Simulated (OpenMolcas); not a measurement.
**Re⁴⁺ among point charges: CASSCF and CASPT2 levels and susceptibility**

Aim: the splitting of the states of Re⁴⁺ in the field of 5 point charges, its lowest levels with spin-orbit coupling and its magnetic susceptibility.

The numbers are computed with OpenMolcas 26.06 (state-averaged CASSCF and CASPT2, spin-orbit coupling by RASSI with atomic mean-field integrals), except any that are marked as measured or tabulated.

### 1 What is computed

```
Species                           : Re⁴⁺ (rhenium, Z = 75, 71 electrons)
Basis                             : ANO-RCC-VDZP [7s6p4d2f1g], 68 functions
Scalar Hamiltonian                : DKH2, point nucleus
Inactive shells                   : 1s 2s 2p 3s 3p 3d 4s 4p 4d 4f 5s 5p
Active space                      : 3 electrons in 5 orbitals (5d)
Some configurations of this space : 5d3
Orbitals                          : optimised for each spin and parity, averaged over all roots
```

The outer shells:

5d3
```
5d [↑ ][↑ ][↑ ][  ][  ]
```

The ion sits among 5 point charges of -1 e arranged as a trigonal bipyramid (D3h), 2.02 Å from the ion, with the axial distance 2.121 Å.

The work runs as a chain of OpenMolcas steps in one folder; each step below is one input file. Labels, J, g values, rates, χT and fits are worked out afterwards by a script from the matrices that RASSI stores.

### 2 Basis and integrals

a.inp reads:

```
&GATEWAY
Coord
1

Re 0.0 0.0 0.0
Basis=ANO-RCC-VDZP
Group=NoSym
NoMove
AngMom=0.0 0.0 0.0
AMFI
XField
5 Angstrom 0
2.020000 0.000000 0.000000 -1.000000
-1.010000 1.749371 0.000000 -1.000000
-1.010000 -1.749371 0.000000 -1.000000
0.000000 0.000000 2.121000 -1.000000
0.000000 0.000000 -2.121000 -1.000000
&SEWARD
```

On the command line:

```bash
$ OMP_NUM_THREADS=1 MOLCAS_MEM=1689 MOLCAS_PROJECT=a pymolcas a.inp > a.log
```

Output:

```text
Basis set label: RE.ANO-RCC...7S6P4D2F1G.

      Electronic valence basis set:
      ------------------
      Associated Effective Charge  75.000000 au
      Associated Actual Charge     75.000000 au
      Nuclear Model: Point charge

      Shell  nPrim  nBasis  Cartesian Spherical Contaminant
         s      24       7        X
         p      21       6        X
         d      15       4                 X
         f      11       2                 X
         g       4       1                 X
                  Relativistic Douglas-Kroll-Hess integrals:
                    - DKH order of Hamiltonian: 2
                    - DKH order of Properties : 0
                  Atomic mean-field integrals
```

### 3 CASSCF: quartets, 10 roots

a.inp reads:

```
&RASSCF
FileOrb=start.orb
Symmetry=1
Spin=4
nActEl=3 0 0
Inactive=34
Ras2=5
CIRoot=10 10 1
SDav=10
CIMx=300
Iter=120 100
PrWF=0.3
OrbListing=Nothing
MaxOrb=0
>>> COPY $Project.JobIph JOB001
```

start.orb holds the contracted functions of the basis, ordered by shell, or the orbitals of the step before.

Output:

```text
Wave function specifications:
      -----------------------------

      Number of closed shell electrons          68
      Number of electrons in active shells       3
      Max number of holes in RAS1 space          0
      Max nr of electrons in RAS3 space          0
      Number of inactive orbitals               34
      Number of active orbitals                  5
      Number of secondary orbitals              29
      Spin quantum number                      1.5
      State symmetry                             1
Orbital specifications:
      -----------------------

      Symmetry species                           1
                                                 a
      Frozen orbitals                            0
      Inactive orbitals                         34
      Active orbitals                            5
      RAS1 orbitals                              0
      RAS2 orbitals                              5
      RAS3 orbitals                              0
      Secondary orbitals                        29
      Deleted orbitals                           0
      Number of basis functions                 68
      Number of CSFs                            10
      Number of root(s) required                10
      Iter CI   SX   CI       RASSCF       Energy    max ROT     max BLB   max BLB  Level Ln srch  Step   QN
          iter iter root      energy       change     param      element    value   shift minimum  type update
 Nr of preliminary CI iterations:   1
      Total energies have been shifted. Add               -16000.00 au
        1   1    8    0  -678.27623430    0.00E+00   1.98E-01*  34  44 1  2.48E-01*  0.14   0.00    SX    NO
        2   1    7    0  -678.44458067   -1.68E-01*  1.89E-02   29  58 1 -1.97E-01*  0.22   0.00    SX    NO
        3   1    6    0  -678.45619122   -1.16E-02*  2.16E-02   30  59 1  1.42E-01*  0.18   0.00    SX    NO
        4   1    6    0  -678.46131709   -5.13E-03*  1.48E-02   28  57 1 -1.04E-01*  0.22   0.00    SX    NO
        5   1    6    0  -678.46413049   -2.81E-03*  6.08E-03   30  59 1  7.89E-02*  0.19   0.57    LS   YES
        6   1    5    0  -678.46772663   -3.60E-03* -1.00E-03   30  59 1  3.17E-03*  0.20   1.04    QN   YES
        7   1    5    0  -678.46773305   -6.41E-06* -5.17E-04   32  45 1  1.39E-04*  0.20   1.06    QN   YES
        8   1    4    0  -678.46773322   -1.76E-07* -2.39E-04   27  56 1 -5.79E-05   0.20   1.46    LS   YES
        9   1    4    0  -678.46773324   -1.96E-08*  7.82E-05   27  56 1 -9.24E-05   0.20   1.00    QN   YES
       10   1    4    0  -678.46773325   -9.29E-09   2.81E-05   34  47 1 -1.19E-05   0.20   1.26    QN   YES
      Convergence after 10 iterations
       11   1    4    0  -678.46773325   -6.00E-10   2.81E-05   30  59 1  1.66E-06   0.20   1.26    QN   YES
      Natural orbitals and occupation numbers for root  1
      sym 1:  -0.000000   1.000000   0.000000   1.000000   1.000000
      Natural orbitals and occupation numbers for root  2
      sym 1:   1.000000   1.000000   0.000000   1.000000  -0.000000
      Natural orbitals and occupation numbers for root  3
      sym 1:   1.000000   0.786392   0.213608   0.213608   0.786392
::    RASSCF root number  1 Total energy: -16678.50021341
::    RASSCF root number  2 Total energy: -16678.50021340
::    RASSCF root number  3 Total energy: -16678.48534783
::    RASSCF root number  4 Total energy: -16678.48534783
::    RASSCF root number  5 Total energy: -16678.47580557
::    RASSCF root number  6 Total energy: -16678.47574418
::    RASSCF root number  7 Total energy: -16678.47324593
::    RASSCF root number  8 Total energy: -16678.42953094
::    RASSCF root number  9 Total energy: -16678.42953093
::    RASSCF root number 10 Total energy: -16678.42235251
```

### 4 Reference wave functions, doublets, 40 roots

a.inp reads:

```
&RASSCF
FileOrb=start.orb
Symmetry=1
Spin=2
nActEl=3 0 0
Inactive=34
Ras2=5
CIRoot=40 40 1
SDav=40
CIMx=300
Iter=120 100
PrWF=0.3
OrbListing=Nothing
MaxOrb=0
>>> COPY $Project.JobIph JOB002
```

Output:

```text
Wave function specifications:
      -----------------------------

      Number of closed shell electrons          68
      Number of electrons in active shells       3
      Max number of holes in RAS1 space          0
      Max nr of electrons in RAS3 space          0
      Number of inactive orbitals               34
      Number of active orbitals                  5
      Number of secondary orbitals              29
      Spin quantum number                      0.5
      State symmetry                             1
Orbital specifications:
      -----------------------

      Symmetry species                           1
                                                 a
      Frozen orbitals                            0
      Inactive orbitals                         34
      Active orbitals                            5
      RAS1 orbitals                              0
      RAS2 orbitals                              5
      RAS3 orbitals                              0
      Secondary orbitals                        29
      Deleted orbitals                           0
      Number of basis functions                 68
      Number of CSFs                            40
      Number of root(s) required                40
      Iter CI   SX   CI       RASSCF       Energy    max ROT     max BLB   max BLB  Level Ln srch  Step   QN
          iter iter root      energy       change     param      element    value   shift minimum  type update
 Nr of preliminary CI iterations:   1
      Total energies have been shifted. Add               -16000.00 au
        1   1    6    0  -678.38119224    0.00E+00  -9.21E-03   37  50 1 -7.73E-03*  0.19   0.00    SX    NO
        2   1    6    0  -678.38157652   -3.84E-04*  4.55E-04   33  46 1 -4.92E-03*  0.19   0.00    SX    NO
        3   1    5    0  -678.38158725   -1.07E-05*  5.76E-04   30  56 1 -3.47E-03*  0.19   0.00    SX    NO
        4   1    5    0  -678.38159037   -3.13E-06*  3.38E-04   24  59 1  2.59E-03*  0.19   0.00    SX    NO
        5   1    5    0  -678.38159206   -1.69E-06*  1.46E-04   30  56 1 -1.98E-03*  0.19   0.57    LS   YES
        6   1    4    0  -678.38159435   -2.28E-06*  3.27E-05   34  44 1  4.15E-05   0.19   1.00    QN   YES
        7   1    4    0  -678.38159435   -3.27E-09   2.06E-05   34  44 1  9.80E-06   0.19   1.36    QN   YES
      Convergence after  7 iterations
        8   1    4    0  -678.38159435   -2.87E-10   2.06E-05   33  43 1 -1.16E-06   0.19   1.36    QN   YES
      Natural orbitals and occupation numbers for root  1
      sym 1:   0.527016   0.942242   0.054644   0.948382   0.527717
      Natural orbitals and occupation numbers for root  2
      sym 1:   0.527737   0.948382   0.054644   0.942242   0.526995
      Natural orbitals and occupation numbers for root  3
      sym 1:   0.393636   0.854891   0.092963   1.280436   0.378074
::    RASSCF root number  1 Total energy: -16678.43430584
::    RASSCF root number  2 Total energy: -16678.43430584
::    RASSCF root number  3 Total energy: -16678.43279517
::    RASSCF root number  4 Total energy: -16678.43279517
::    RASSCF root number  5 Total energy: -16678.43249426
::    RASSCF root number  6 Total energy: -16678.43249426
::    RASSCF root number  7 Total energy: -16678.43118032
::    RASSCF root number  8 Total energy: -16678.42262371
::    RASSCF root number  9 Total energy: -16678.42231032
::    RASSCF root number 10 Total energy: -16678.41708168
::    RASSCF root number 11 Total energy: -16678.41569268
::    RASSCF root number 12 Total energy: -16678.41569268
::    RASSCF root number 13 Total energy: -16678.41006160
::    RASSCF root number 14 Total energy: -16678.41006160
::    RASSCF root number 15 Total energy: -16678.40815731
::    RASSCF root number 16 Total energy: -16678.40815731
::    RASSCF root number 17 Total energy: -16678.40519765
::    RASSCF root number 18 Total energy: -16678.40519765
::    RASSCF root number 19 Total energy: -16678.39960805
::    RASSCF root number 20 Total energy: -16678.39942198
::    RASSCF root number 21 Total energy: -16678.39599444
::    RASSCF root number 22 Total energy: -16678.39599444
::    RASSCF root number 23 Total energy: -16678.39575735
::    RASSCF root number 24 Total energy: -16678.39177950
::    RASSCF root number 25 Total energy: -16678.38972984
::    RASSCF root number 26 Total energy: -16678.38972984
::    RASSCF root number 27 Total energy: -16678.37858359
::    RASSCF root number 28 Total energy: -16678.37858359
::    RASSCF root number 29 Total energy: -16678.35113798
::    RASSCF root number 30 Total energy: -16678.35113798
```

[end of part 1 of 2]

Run times: of two timed runs behind this, the shorter needed 9.3 s of wall time and the longer 12 s, on one thread (processor not recorded).
